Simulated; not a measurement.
# GdOF: from a guess to a relaxed structure, part 4 of 4

Aim: relax a trial structure of GdOF and see where it ends.

DFT PBE, scalar-relativistic, plane waves, PAW.

## (5) Relaxation on the finer mesh

The end of the coarse run is made exact in the group found at a tolerance of 0.06 Å and reduced to its primitive cell.

The input, input.yaml:

```yaml
crystal:
  lattice:
    - [3.8192307087, 0.0, 0.0]
    - [-1.9096153543, 3.3075508166, 0.0]
    - [0.0, 0.0, 2.956904006]
  atoms:
    - { symbol: Gd, position: [0.0, 0.0, 0.0], spin: 7.56 }
    - { symbol: O, position: [0.3333333333, 0.6666666667, 0.5] }
    - { symbol: F, position: [0.6666666667, 0.3333333333, 0.5] }
basis:
  ecutwfc: 420
kpoints:
  mp_grid: { grid: [12, 12, 16] }
hamiltonian:
  xc: pbe
scf:
  occupations: { method: gaussian, width: 0.1 }
output:
  forces: true
  stress: true
  eigenvalues: true
  populations: true
magnetization:
  spin_polarized: true
relax:
  adjacent_minimum: "off"
  f_tol: 0.01
  max_steps: 80
  cell: { stress_tol: 0.05 }
```

On the command line:

```
$ dft run input.yaml --threads 1 --pin off --max-ram 2560MiB --backend cpu --events-out ev --progress --plain --runs-dir out
```

The program printed:

```text
Warning: RAYON_NUM_THREADS=1 ignored (pool sized by the plan → 1); use --threads N
Gd: projections on atomic orbitals take those of the free atom [Kr 4d10] 4f7 5s2 5p6 5d1 6s2, of charge +0.00 (hamiltonian.pseudopotentials.projection_atoms); the dataset's partial waves leave at most 2.5e-4 of an orbital's norm unspanned inside its sphere
Engine: dft, aarch64-unknown-linux-gnu
Pseudopotentials: kind: paw
Pseudopotential: Gd, paw, valence charge 18, recommended cutoff 420 eV (normal), Gd.paw
Pseudopotential: O, paw, valence charge 6, recommended cutoff 420 eV (normal), O.paw
Pseudopotential: F, paw, valence charge 7, recommended cutoff 420 eV (normal), F.paw
Functional definition: PBE
  parameter kappa = 0.804
  parameter beta = 0.06672455060314922
  exchange = pbe_x(kappa = kappa, mu = beta*pi^2/3)
  correlation = pbe_c(beta = beta)
Crystal: 3 atoms, lattice volume = 37.352 Å³
Basis set: ecut = 420 eV, 729 PW (Γ), exchange–correlation on 54×54×40 points (8 copies of the dense FFT grid, shifted against one another)
Bands: 24, of which v1, the nominal top of the filled ones, is band 16 counted from 1 (15 counted from 0)
Symmetry: 12 space group operations
Space group: P-6m2 (ITA 187), of the structure as read, at distance tolerance 3.3e-5 Å
Magnetic group: BNS 187.209 (UNI 1439), of the structure as read, at distance tolerance 3.3e-5 Å
k-points: 171 of 2304 (time reversal used)
Non-local potential: Gd, projectors of the file, l = 0: 3, l = 1: 2, l = 2: 2, l = 3: 3
Non-local potential: O, projectors of the file, l = 0: 2, l = 1: 2, l = 2: 1
Non-local potential: F, projectors of the file, l = 0: 2, l = 1: 2, l = 2: 1
PAW form: soft (Blöchl's): semilocal exchange-correlation on the pseudo side does not see the compensation charge
PAW one-centre angular grid: Gd, 590 points (default); XC on 64 Gauss nodes
PAW one-centre angular grid: O, 110 points (default); XC on 64 Gauss nodes
PAW one-centre angular grid: F, 110 points (default); XC on 64 Gauss nodes
Initial density: superposition of atomic densities (chi_scale 0.1, normalization cell, long waves kept (reshape's long-wave potential 0.00 eV rms))
Starting moments: Σ|m| = 7.56 μB on 1 of 3 sites
Initial wavefunctions: pseudopotential atomic-orbital guess
Functional: x = pbe(κ = 0.804, μ = 0.2195149727645171), c = pbe(β = 0.06672455060314922)
SCF iter   1: F=—  HF=-10717.018784 eV  |F-HF|=—  |Δ(HF+E_count)|=         —  Δρ=1.83e-1 (↑1.83e-1 ↓1.78e-1)  dr2=5.49e1  dr2_m=3.39e-2  M=6.725 μB ∫|m|=6.842 μB  β_m=0.30  ethr=3.10e-3  ⟨swp⟩=5.0  Hψ=32797  notcnv=0
Mixer restart at iter 1: flushing history
preconditioner: auto → none  [metal: Δε(μ)=0.006 eV  Ē_g=12.189 eV  σ=0.100 eV  W_gap=0.03  n_scr=8 (ndim 8)  ℏωp=32.7 eV  f_vac=0.000  D(μ)=3.77/eV (n_scr^D=46)  sad-step TF]
SCF iter   2: F=—  HF=-10710.495128 eV  |F-HF|=—  |Δ(HF+E_count)|=    6.52e0  Δρ=3.52e-2 (↑3.52e-2 ↓2.77e-2)  dr2=1.54e0  dr2_m=6.60e-2  M=6.875 μB ∫|m|=6.875 μB  β_m=0.31  ethr=3.10e-3  ⟨swp⟩=4.0  Hψ=22318  notcnv=0  defer=455
SCF iter   3: F=—  HF=-10710.052775 eV  |F-HF|=—  |Δ(HF+E_count)|=   4.42e-1  Δρ=2.46e-2 (↑2.46e-2 ↓2.21e-2)  dr2=3.99e-1  dr2_m=6.36e-2  M=6.949 μB ∫|m|=6.949 μB  β_m=0.52  ethr=3.10e-3  ⟨swp⟩=2.6  Hψ=13777  notcnv=0  defer=430
SCF iter   4: F=—  HF=-10710.243725 eV  |F-HF|=—  |Δ(HF+E_count)|=   1.91e-1  Δρ=2.24e-2 (↑2.21e-2 ↓2.24e-2)  dr2=5.26e-1  dr2_m=2.09e-2  M=7.005 μB ∫|m|=7.006 μB  β_m=0.46  ethr=1.29e-3  ⟨swp⟩=2.8  Hψ=17900  notcnv=0  defer=531
SCF iter   5: F=—  HF=-10710.165323 eV  |F-HF|=—  |Δ(HF+E_count)|=   7.84e-2  Δρ=1.72e-2 (↑1.02e-2 ↓1.72e-2)  dr2=2.52e-1  dr2_m=2.37e-2  M=7.003 μB ∫|m|=7.003 μB  β_m=0.52  ethr=1.29e-3  ⟨swp⟩=2.9  Hψ=16625  notcnv=0  defer=690
SCF iter   6: F=—  HF=-10710.239211 eV  |F-HF|=—  |Δ(HF+E_count)|=   7.39e-2  Δρ=9.64e-3 (↑4.19e-3 ↓9.64e-3)  dr2=4.40e-2  dr2_m=4.56e-3  M=7.017 μB ∫|m|=7.017 μB  β_m=0.46  ethr=8.12e-4  ⟨swp⟩=2.2  Hψ=12900  notcnv=0  defer=704
SCF iter   7: F=—  HF=-10710.260409 eV  |F-HF|=—  |Δ(HF+E_count)|=   2.12e-2  Δρ=4.03e-3 (↑1.52e-3 ↓4.03e-3)  dr2=2.37e-3  dr2_m=2.14e-3  M=7.018 μB ∫|m|=7.018 μB  β_m=0.66  ethr=1.42e-4  ⟨swp⟩=2.5  Hψ=16504  notcnv=0  defer=707
SCF iter   8: F=—  HF=-10710.271285 eV  |F-HF|=—  |Δ(HF+E_count)|=   1.09e-2  Δρ=1.63e-3 (↑1.63e-3 ↓1.02e-3)  dr2=9.14e-4  dr2_m=4.12e-4  M=7.020 μB ∫|m|=7.021 μB  β_m=0.71  ethr=7.66e-6  ⟨swp⟩=2.1  Hψ=17049  notcnv=0  defer=691
SCF iter   9: F=—  HF=-10710.271444 eV  |F-HF|=—  |Δ(HF+E_count)|=   1.59e-4  Δρ=7.86e-4 (↑7.86e-4 ↓6.76e-4)  dr2=3.49e-5  dr2_m=1.73e-4  M=7.018 μB ∫|m|=7.018 μB  β_m=0.85  ethr=2.95e-6  ⟨swp⟩=2.1  Hψ=11237  notcnv=0  defer=691
SCF iter  10: F=—  HF=-10710.271585 eV  |F-HF|=—  |Δ(HF+E_count)|=   1.41e-4  Δρ=3.00e-4 (↑2.89e-4 ↓3.00e-4)  dr2=1.41e-4  dr2_m=3.90e-6  M=7.015 μB ∫|m|=7.015 μB  β_m=0.77  ethr=1.12e-7  ⟨swp⟩=2.4  Hψ=13749  notcnv=0  defer=691
SCF iter  11: F=—  HF=-10710.271579 eV  |F-HF|=—  |Δ(HF+E_count)|=   6.03e-6  Δρ=7.67e-5 (↑5.73e-5 ↓7.67e-5)  dr2=3.89e-6  dr2_m=7.19e-7  M=7.014 μB ∫|m|=7.015 μB  β_m=0.84  ethr=1.12e-7  ⟨swp⟩=2.0  Hψ=13185  notcnv=0  defer=691
SCF iter  12: F=—  HF=-10710.271609 eV  |F-HF|=—  |Δ(HF+E_count)|=   2.97e-5  Δρ=2.30e-5 (↑1.46e-5 ↓2.30e-5)  dr2=4.50e-7  dr2_m=1.68e-8  M=7.014 μB ∫|m|=7.015 μB  β_m=0.76  ethr=1.25e-8  ⟨swp⟩=2.0  Hψ=13534  notcnv=0  defer=691
SCF iter  13: F=-10710.271609 eV  HF=-10710.271609 eV  |F-HF|=3.57e-8  |Δ(HF+E_count)|=   5.39e-8  Δρ=6.54e-6 (↑6.54e-6 ↓5.50e-6)  dr2=3.89e-8  dr2_m=3.09e-9  M=7.014 μB ∫|m|=7.015 μB  ethr=3.23e-10  ⟨swp⟩=9.5  Hψ=42701  notcnv=0
SCF 1 converged in 13 iterations: F = -10710.271609 eV  dr2 = 3.89e-8
relax step   1: F+E_penalty+E_count = -10710.27160867 eV  Δ(F+E_penalty+E_count) = +0.000e0 eV  max|allowed force component| = 1.388e-17 eV/Å  Δτ_max = 0.0000 Å  P = +0.125 GPa  Ω = 37.352 Å³  (13 SCF iters, dr2 threshold 1.00e-7 eV, accepted)
Crystal: 3 atoms, lattice volume = 37.459 Å³
Initial density: handed on by an earlier stage of this run
Starting moments: Σ|m| = 7.56 μB on 1 of 3 sites; this step starts from the density that it was given
Initial wavefunctions: those handed on with the density
iter 1 solved again at ethr=6.15e-7 eV; its pass at ethr=3.10e-3 eV (dr2=1.91e-4 eV) is discarded
SCF iter   1: F=—  HF=-10710.270702 eV  |F-HF|=—  |Δ(HF+E_count)|=         —  Δρ=9.45e-4 (↑8.55e-4 ↓9.45e-4)  dr2=2.22e-4  dr2_m=2.25e-4  M=7.013 μB ∫|m|=7.014 μB  β_m=0.65  ethr=6.15e-7  ⟨swp⟩=3.0  Hψ=43271  notcnv=0
preconditioner: auto → none  [metal: Δε(μ)=0.039 eV  Ē_g=13.032 eV  σ=0.100 eV  W_gap=0.21  n_scr=8 (ndim 8)  ℏωp=32.7 eV  f_vac=0.000  D(μ)=0.33/eV (n_scr^D=0)]
SCF iter   2: F=—  HF=-10710.270819 eV  |F-HF|=—  |Δ(HF+E_count)|=   1.18e-4  Δρ=6.97e-4 (↑5.82e-4 ↓6.97e-4)  dr2=3.70e-4  dr2_m=4.70e-5  M=7.014 μB ∫|m|=7.015 μB  β_m=0.42  ethr=6.15e-7  ⟨swp⟩=2.0  Hψ=13513  notcnv=0
SCF iter   3: F=—  HF=-10710.270770 eV  |F-HF|=—  |Δ(HF+E_count)|=   4.96e-5  Δρ=4.04e-4 (↑4.04e-4 ↓3.76e-4)  dr2=9.82e-5  dr2_m=3.23e-5  M=7.014 μB ∫|m|=7.014 μB  β_m=0.39  ethr=6.15e-7  ⟨swp⟩=2.0  Hψ=13128  notcnv=0
SCF iter   4: F=—  HF=-10710.270774 eV  |F-HF|=—  |Δ(HF+E_count)|=   4.85e-6  Δρ=2.25e-4 (↑2.00e-4 ↓2.25e-4)  dr2=2.01e-5  dr2_m=9.31e-6  M=7.014 μB ∫|m|=7.014 μB  β_m=0.34  ethr=3.17e-7  ⟨swp⟩=2.1  Hψ=9819  notcnv=0
SCF iter   5: F=—  HF=-10710.270775 eV  |F-HF|=—  |Δ(HF+E_count)|=   4.36e-7  Δρ=7.52e-5 (↑6.33e-5 ↓7.52e-5)  dr2=4.72e-7  dr2_m=1.47e-6  M=7.014 μB ∫|m|=7.015 μB  β_m=0.42  ethr=6.49e-8  ⟨swp⟩=2.0  Hψ=12295  notcnv=0
SCF iter   6: F=-10710.270776 eV  HF=-10710.270776 eV  |F-HF|=1.92e-8  |Δ(HF+E_count)|=   9.86e-7  Δρ=2.51e-5 (↑2.51e-5 ↓2.10e-5)  dr2=1.28e-7  dr2_m=1.39e-7  M=7.014 μB ∫|m|=7.015 μB  ethr=9.68e-10  ⟨swp⟩=3.2  Hψ=33105  notcnv=0
SCF 2 converged in 6 iterations: F = -10710.270776 eV  dr2 = 1.28e-7
relax step   2: F+E_penalty+E_count = -10710.27077583 eV  Δ(F+E_penalty+E_count) = +8.328e-4 eV  max|allowed force component| = 9.869e-17 eV/Å  Δτ_max = 0.0000 Å  P = -0.128 GPa  Ω = 37.459 Å³  energy of the carried Pulay correction = -4.057e-4 eV  (6 SCF iters, dr2 threshold 3.00e-7 eV, rejected (line search))
Crystal: 3 atoms, lattice volume = 37.386 Å³
iter 1 solved again at ethr=3.38e-7 eV; its pass at ethr=3.10e-3 eV (dr2=1.05e-4 eV) is discarded
SCF iter   1: F=—  HF=-10710.271503 eV  |F-HF|=—  |Δ(HF+E_count)|=         —  Δρ=6.72e-4 (↑6.18e-4 ↓6.72e-4)  dr2=1.20e-4  dr2_m=1.13e-4  M=7.015 μB ∫|m|=7.015 μB  β_m=0.65  ethr=3.38e-7  ⟨swp⟩=3.0  Hψ=42857  notcnv=0
preconditioner: auto → none  [metal: Δε(μ)=0.007 eV  Ē_g=13.036 eV  σ=0.100 eV  W_gap=0.04  n_scr=8 (ndim 8)  ℏωp=32.7 eV  f_vac=0.000  D(μ)=0.36/eV (n_scr^D=0)]
SCF iter   2: F=—  HF=-10710.271563 eV  |F-HF|=—  |Δ(HF+E_count)|=   6.08e-5  Δρ=5.19e-4 (↑4.26e-4 ↓5.19e-4)  dr2=2.20e-4  dr2_m=2.40e-5  M=7.014 μB ∫|m|=7.014 μB  β_m=0.41  ethr=3.38e-7  ⟨swp⟩=2.0  Hψ=13518  notcnv=0
SCF iter   3: F=—  HF=-10710.271534 eV  |F-HF|=—  |Δ(HF+E_count)|=   2.91e-5  Δρ=3.02e-4 (↑3.02e-4 ↓2.76e-4)  dr2=5.58e-5  dr2_m=1.74e-5  M=7.015 μB ∫|m|=7.015 μB  β_m=0.38  ethr=3.38e-7  ⟨swp⟩=2.0  Hψ=12838  notcnv=0
SCF iter   4: F=—  HF=-10710.271536 eV  |F-HF|=—  |Δ(HF+E_count)|=   1.42e-6  Δρ=1.59e-4 (↑1.42e-4 ↓1.59e-4)  dr2=8.68e-6  dr2_m=5.07e-6  M=7.014 μB ∫|m|=7.015 μB  β_m=0.34  ethr=1.80e-7  ⟨swp⟩=2.2  Hψ=9727  notcnv=0
SCF iter   5: F=—  HF=-10710.271536 eV  |F-HF|=—  |Δ(HF+E_count)|=   6.85e-7  Δρ=5.33e-5 (↑4.67e-5 ↓5.33e-5)  dr2=2.26e-7  dr2_m=7.69e-7  M=7.014 μB ∫|m|=7.015 μB  β_m=0.42  ethr=2.80e-8  ⟨swp⟩=2.0  Hψ=12562  notcnv=0
SCF iter   6: F=—  HF=-10710.271537 eV  |F-HF|=—  |Δ(HF+E_count)|=   4.96e-7  Δρ=1.65e-5 (↑1.65e-5 ↓1.34e-5)  dr2=3.93e-8  dr2_m=6.29e-8  M=7.014 μB ∫|m|=7.015 μB  β_m=0.46  ethr=7.31e-10  ⟨swp⟩=2.0  Hψ=13404  notcnv=0
SCF iter   7: F=—  HF=-10710.271537 eV  |F-HF|=—  |Δ(HF+E_count)|=   5.56e-8  Δρ=4.05e-6 (↑4.05e-6 ↓3.08e-6)  dr2=1.11e-9  dr2_m=3.85e-9  M=7.014 μB ∫|m|=7.015 μB  β_m=0.71  ethr=1.27e-10  ⟨swp⟩=2.0  Hψ=13362  notcnv=0
SCF iter   8: F=—  HF=-10710.271537 eV  |F-HF|=—  |Δ(HF+E_count)|=   1.05e-8  Δρ=1.76e-6 (↑1.48e-6 ↓1.76e-6)  dr2=1.69e-10  dr2_m=8.58e-10  M=7.014 μB ∫|m|=7.015 μB  β_m=0.85  ethr=3.58e-12  ⟨swp⟩=2.5  Hψ=13938  notcnv=0
SCF iter   9: F=—  HF=-10710.271537 eV  |F-HF|=—  |Δ(HF+E_count)|=   1.69e-9  Δρ=6.41e-7 (↑3.72e-7 ↓6.41e-7)  dr2=5.09e-11  dr2_m=8.31e-11  M=7.014 μB ∫|m|=7.015 μB  β_m=0.93  ethr=1.00e-12  ⟨swp⟩=2.5  Hψ=13718  notcnv=0
SCF iter  10: F=—  HF=-10710.271537 eV  |F-HF|=—  |Δ(HF+E_count)|=  9.64e-11  Δρ=9.57e-8 (↑9.57e-8 ↓6.88e-8)  dr2=2.44e-12  dr2_m=1.80e-12  M=7.014 μB ∫|m|=7.015 μB  β_m=0.96  ethr=1.00e-12  ⟨swp⟩=2.3  Hψ=11968  notcnv=0
SCF iter  11: F=-10710.271537 eV  HF=-10710.271537 eV  |F-HF|=5.46e-12  |Δ(HF+E_count)|=  1.09e-11  Δρ=4.59e-8 (↑2.87e-8 ↓4.59e-8)  dr2=1.77e-12  dr2_m=8.70e-14  M=7.014 μB ∫|m|=7.015 μB  ethr=1.00e-12  ⟨swp⟩=4.3  Hψ=34064  notcnv=0
SCF 3 converged in 11 iterations: F = -10710.271537 eV  dr2 = 1.77e-12
relax step   3: F+E_penalty+E_count = -10710.27153693 eV  Δ(F+E_penalty+E_count) = +7.174e-5 eV  max|allowed force component| = 8.789e-17 eV/Å  Δτ_max = 0.0000 Å  P = +0.034 GPa  Ω = 37.386 Å³  energy of the carried Pulay correction = -1.302e-4 eV  (11 SCF iters, accepted)
Initial wavefunctions: pseudopotential atomic-orbital guess (no wavefunctions were taken with the density)
iter 1 solved again at ethr=9.03e-9 eV; its pass at ethr=3.10e-3 eV (dr2=2.80e-6 eV) is discarded
SCF iter   1: F=—  HF=-10710.271653 eV  |F-HF|=—  |Δ(HF+E_count)|=         —  Δρ=2.79e-5 (↑2.79e-5 ↓2.79e-5)  dr2=2.90e-8  dr2_m=5.64e-10  M=7.014 μB ∫|m|=7.015 μB  β_m=0.65  ethr=9.03e-9  ⟨swp⟩=4.1  Hψ=62849  notcnv=0
preconditioner: auto → none  [metal: Δε(μ)=0.027 eV  Ē_g=13.038 eV  σ=0.100 eV  W_gap=0.15  n_scr=8 (ndim 8)  ℏωp=32.7 eV  f_vac=0.000  D(μ)=0.35/eV (n_scr^D=0)]
SCF iter   2: F=—  HF=-10710.271661 eV  |F-HF|=—  |Δ(HF+E_count)|=   8.26e-6  Δρ=9.92e-6 (↑9.92e-6 ↓9.89e-6)  dr2=9.19e-9  dr2_m=8.42e-11  M=7.014 μB ∫|m|=7.015 μB  β_m=0.57  ethr=9.35e-11  ⟨swp⟩=2.1  Hψ=12675  notcnv=0
SCF iter   3: F=—  HF=-10710.271662 eV  |F-HF|=—  |Δ(HF+E_count)|=   9.32e-7  Δρ=5.36e-6 (↑5.32e-6 ↓5.36e-6)  dr2=1.71e-8  dr2_m=5.36e-11  M=7.014 μB ∫|m|=7.015 μB  β_m=0.44  ethr=2.96e-11  ⟨swp⟩=2.0  Hψ=12708  notcnv=0
SCF iter   4: F=—  HF=-10710.271662 eV  |F-HF|=—  |Δ(HF+E_count)|=   2.13e-7  Δρ=8.36e-7 (↑7.91e-7 ↓8.36e-7)  dr2=5.43e-10  dr2_m=2.14e-12  M=7.014 μB ∫|m|=7.015 μB  β_m=0.36  ethr=2.96e-11  ⟨swp⟩=2.0  Hψ=11797  notcnv=0
SCF iter   5: F=—  HF=-10710.271662 eV  |F-HF|=—  |Δ(HF+E_count)|=   5.51e-8  Δρ=2.19e-7 (↑2.19e-7 ↓2.14e-7)  dr2=1.48e-11  dr2_m=3.36e-13  M=7.014 μB ∫|m|=7.015 μB  β_m=0.48  ethr=1.75e-12  ⟨swp⟩=2.1  Hψ=13082  notcnv=0
SCF iter   6: F=-10710.271662 eV  HF=-10710.271662 eV  |F-HF|=5.46e-12  |Δ(HF+E_count)|=  3.75e-10  Δρ=4.14e-8 (↑4.14e-8 ↓3.98e-8)  dr2=4.73e-13  dr2_m=6.70e-14  M=7.014 μB ∫|m|=7.015 μB  ethr=1.00e-12  ⟨swp⟩=4.4  Hψ=34381  notcnv=0
SCF 4 converged in 6 iterations: F = -10710.271662 eV  dr2 = 4.73e-13
relax step   4: F+E_penalty+E_count = -10710.27166199 eV  Δ(F+E_penalty+E_count) = -1.251e-4 eV  max|allowed force component| = 1.025e-16 eV/Å  Δτ_max = 0.0000 Å  P = +0.042 GPa  Ω = 37.386 Å³  stress off target by 4.87e-2 GPa  SCF on the basis re-selected at this cell (its energy is not comparable with the rows above)  (6 SCF iters)
basis re-selected at this cell: Δ(F+E_penalty+E_count) = -1.251e-4 eV, ΔP = +0.007 GPa vs the last step (what re-selecting the basis moved, of the pressure what is left beyond the Pulay correction that the steps carried, after the strain that the cell walked since its last selection, with what the two solves' SCF thresholds leave and, on support functions, any second-order correction that the steps lacked; it is no measure of the basis error at this ecutwfc). This SCF's stress stands 4.87e-2 GPa from its target on what of the cell is left free (relax.cell.stress_tol is 5.00e-2 GPa) and its largest allowed force component is 1.03e-16 eV/Å (relax.f_tol is 1.00e-2 eV/Å): within both
SCF converged after 6 iterations
Magnetization: 7.0142 μB (19.0071 up, 11.9929 down)
Absolute magnetization: 7.0147 μB (∫|ρ↑−ρ↓|, with the PAW one-centre terms)
Spin contamination: 0.0203 ħ² per cell (⟨S²⟩ above its minimum at these occupations)
Per-site moments (μB) at R_I (Å): [(6.862226820982737, 1.0954072431942636), (0.01635350348574662, 0.9094746580645382), (0.0185705763642766, 0.9094746580645382)]
Free energy (F): -10710.271662 eV
Harris-Foulkes:  -10710.271662 eV  (|F-HF|=5.46e-12)
Internal energy: -10710.269920 eV  (E = F + TS)
E sigma→0 (E₀):  -10710.270791 eV
Entropy (-TS):   -0.001742 eV (-0.581 meV/atom)
Fermi energy:    13.582814 eV
--- Per-component energies (eV) ---
  E_band       = 56.577776
  E_kinetic    = 781.710361
  E_local      = -2360.386424  (includes V_loc(G=0)·N_el)
  E_nonlocal   = 414.220806
  E_hartree    = 938.826259
  E_xc         = -387.173847
  E_vxc        = -449.879128  (∫ρ·V_xc dr)
  E_paw        = -6808.988734  (= ΣΔE_a)
  E_vpaw       = -206.744755  (= ΣTr[D̂ρ^β])
  E_aug_tail   = 0.004386  (compensation charges beyond the density's cutoff)
  E_ewald      = -3288.482727
  E_smearing   = -0.001742  (= −TS)
  E_closure    = -0.000000  (closes the sum)
  Σ components = -10710.271662   (vs F -10710.271662, Δ=0.00e0)
--- Forces (eV/Å), atoms counted from 1 ---
  atom   1  Gd    -0.00000000    -0.00000000     0.00000000
  atom   2  O     -0.00000000    -0.00000000     0.00000000
  atom   3  F      0.00000000     0.00000000     0.00000000
  max |Σ_I F_I| component: 6.94e-17 eV/Å
--- Stress (GPa, compression-positive) ---
        0.048702       0.000000       0.000000
        0.000000       0.048702       0.000000
        0.000000       0.000000       0.028307
  P = ⅓ Tr σ = 0.0419 GPa (0.419 kbar)
--- Band table (eV; the first three rows and the last of 342) ---
  k-point 0 ↑: bands = ["-31.4095", "-9.9447", "-8.5574", "-8.5574", "-8.0271", "-2.7187", "7.6867", "7.6867", "8.8122", "9.1526", "9.1526", "9.3986", "9.3986", "9.4181", "9.4402", "9.7305", "12.4090", "12.4090", "12.8941", "13.0805", "16.9668", "18.9069", "18.9069", "19.9726"]
  k-point 1 ↑: bands = ["-31.4016", "-9.9641", "-8.5481", "-8.5481", "-8.0805", "-2.6940", "7.6985", "7.6985", "8.7422", "9.1580", "9.1580", "9.4061", "9.4090", "9.4090", "9.4404", "9.6802", "12.3689", "12.3689", "12.8055", "13.2902", "17.1900", "18.7967", "18.7967", "19.8913"]
  k-point 2 ↑: bands = ["-31.3791", "-10.0275", "-8.5215", "-8.5215", "-8.2183", "-2.6256", "7.7307", "7.7307", "8.5331", "9.1742", "9.1742", "9.3648", "9.4396", "9.4396", "9.4410", "9.5755", "12.2537", "12.2537", "12.5133", "13.9791", "17.7755", "18.4994", "18.4994", "19.6751"]
  k-point 170 ↓: bands = ["-28.1008", "-9.6448", "-7.8001", "-6.3070", "-6.2971", "-2.7984", "7.9302", "8.1528", "8.8413", "10.4902", "10.9236", "13.6542", "14.3339", "14.5562", "14.5582", "14.5910", "14.6452", "14.6475", "14.6653", "18.6091", "19.5567", "20.0971", "20.4513", "20.9743"]
--- Relaxed structure (3 steps of the walk, 2 accepted, 1 SCFs on fresh bases) ---
  F+E_penalty+E_count = -10710.27166199 eV   max|allowed force component| = 1.025e-16 eV/Å   (the final SCF, on the basis selected at the relaxed cell)
  cell:  # Å, volume = 37.3864 Å³
    - [3.8188031902160304, -2.8864339144422977e-11, 0.0]
    - [-1.9094015950830179, 3.307180574794572, 0.0]
    - [0.0, 0.0, 2.9602486671151063]
  atoms:
    - { symbol: Gd, position: [4.9026414825710695e-36, 4.2789168365846953e-47, 0.0] }
    - { symbol: O, position: [0.3333333333333332, 0.6666666666666664, 0.4999999999999999] }
    - { symbol: F, position: [0.6666666666666664, 0.33333333333333315, 0.4999999999999999] }
--- Löwdin populations: 3 sites ---
  site symbol       q [e]    m [muB]
     0     Gd     16.9193     6.9654
     1      O      6.6129     0.0251
     2      F      7.3949     0.0229
  spilling = 0.002353 (of n_electrons = 31.000000)
```

Wall time 2.6 min (1 thread of Arm Neoverse V2, shared host); peak memory 0.57 GiB.

Relaxation path:

```
step  energy from step 1 (eV/cell)  largest force component (eV/Å)  pressure (GPa)  volume (Å³)
   1                        0.0000                          0.0000            0.13        37.35
   2                        0.0008                          0.0000           -0.13        37.46
   3                        0.0001                          0.0000            0.03        37.39
   4                       -0.0001                          0.0000            0.04        37.39
```

Step 1 is the start. Step 4 repeats the geometry before it on a plane-wave basis chosen anew for that cell, so its energy need not be comparable with the rows above. Step 2 was tried and not accepted.

|  | before | after | change |
| --- | --- | --- | --- |
| a (Å) | 3.819 | 3.819 | 0.0 % |
| b (Å) | 3.819 | 3.819 | 0.0 % |
| c (Å) | 2.957 | 2.960 | +0.1 % |
| volume (Å³/atom) | 12.45 | 12.46 | +0.1 % |
| shortest distance (Å) | 2.205 | 2.205 | 0.0 % |
| space group (0.01 Å) | P-6m2 | P-6m2 | same |

The run keeps the 12 symmetry operations of the start, so it could not have lowered the symmetry.

By site:

```tsv
atom	moment in the atom's sphere (μB)	Löwdin electrons
Gd1	6.86	16.92
O2	0.02	6.61
F3	0.02	7.39
```

## (6) What came out

The summary covers parts 1 to 4. Changes of volume or cell count from the first structure of part 1.

| quantity | value |
| --- | --- |
| symmetry at the end (tolerance 0.05 Å) | space group P-6m2 (No. 187) |
| conventional cell | a = 3.819 Å, b = 3.819 Å, c = 2.960 Å, α = 90.00°, β = 90.00°, γ = 120.00° |
| volume | 12.46 Å³/atom |
| energy over the elements (uncorrected; H, N, O, F and Cl as molecules) | -2.49 eV/atom |
| gap on the mesh | none (metal) |
| total moment | 7.01 μB/cell |

The space group P-6m2 (No. 187) is kept, and the volume per atom shrinks by 31.5 % from the first guess. A negative formation energy is needed for stability but isn't enough; other structures and compounds were not set against it here. No finished test with a distortion of lower symmetry is shown, so the end may be a saddle point. Spin-orbit coupling is left out for Gd. The open f shell has no Hubbard U here, which places its levels poorly. Other magnetic orders were not searched.
